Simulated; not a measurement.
**Ionising polonium step by step, Po⁶³⁺ to Po⁸³⁺**

One table from this session's results is given with a row withheld; the runs are named, their logs left out.

The numbers are computed with a radial shooting solver on a logarithmic mesh, Libxc functionals (scalar-relativistic Kohn-Sham, r2SCAN, spin-polarised, spherical densities, finite nucleus; open shells are filled with parallel spins first), except any that are marked as measured or tabulated.

## The system

```
element             : polonium (Z = 84)
charges             : 63 to 83
first configuration : [Ar] 3d3
last configuration  : 1s1
```

The outer shells:

Po⁶³⁺
```
[Ar] core
3d [↑ ][↑ ][↑ ][  ][  ]
```

Po⁸³⁺
```
1s [↑ ]
```

The first run:

The run's settings:

```text
Z 84
configuration [Ar] 3d3 4s0 4p0
relativity scalar-relativistic
functional r2scan,r2scan
spin polarised
nucleus finite rms 5.5628 fm
c 137.035999084
```

Steps of the session up to this table: Po⁶³⁺, [Ar] 3d3.

One of the session's tables, all rows but one given; the rest of the session is left out.

It belongs to the step «Po⁶³⁺, [Ar] 3d3». From the orbitals of this run (lengths in bohr):

| level | <r> | outermost maximum (interpolated) | 90 % within | nodes |
| --- | --- | --- | --- | --- |
| 3p up | 0.1605 | 0.150 | 0.238 | 1 |
| 3p down | 0.1608 | 0.151 | 0.239 | 1 |
| 3d up | 0.1431 | 0.121 | 0.218 | 0 |
| 3d down | 0.1435 | 0.121 | 0.219 | 0 |
| 4s up | 0.3062 | 0.307 | 0.432 | 3 |
| 4s down | 0.3066 | 0.307 | 0.433 | 3 |
| 4p up | 0.3129 | 0.315 | 0.446 | 2 |
| 4p down | ? | ? | ? | ? |

Q: Estimate the row for 4p down from the others.

The run gave: <r>: 0.3134; outermost maximum (interpolated): 0.315; 90 % within: 0.447; nodes: 2. In the column «<r>» it is the highest.

Caveats from the session: Open shells are spherical and high-spin; term and fine-structure splittings are not resolved.

Timing: 21 timed runs behind this needed 0.02 to 0.13 s of wall time each (median 0.08 s), on one thread (processor not recorded).
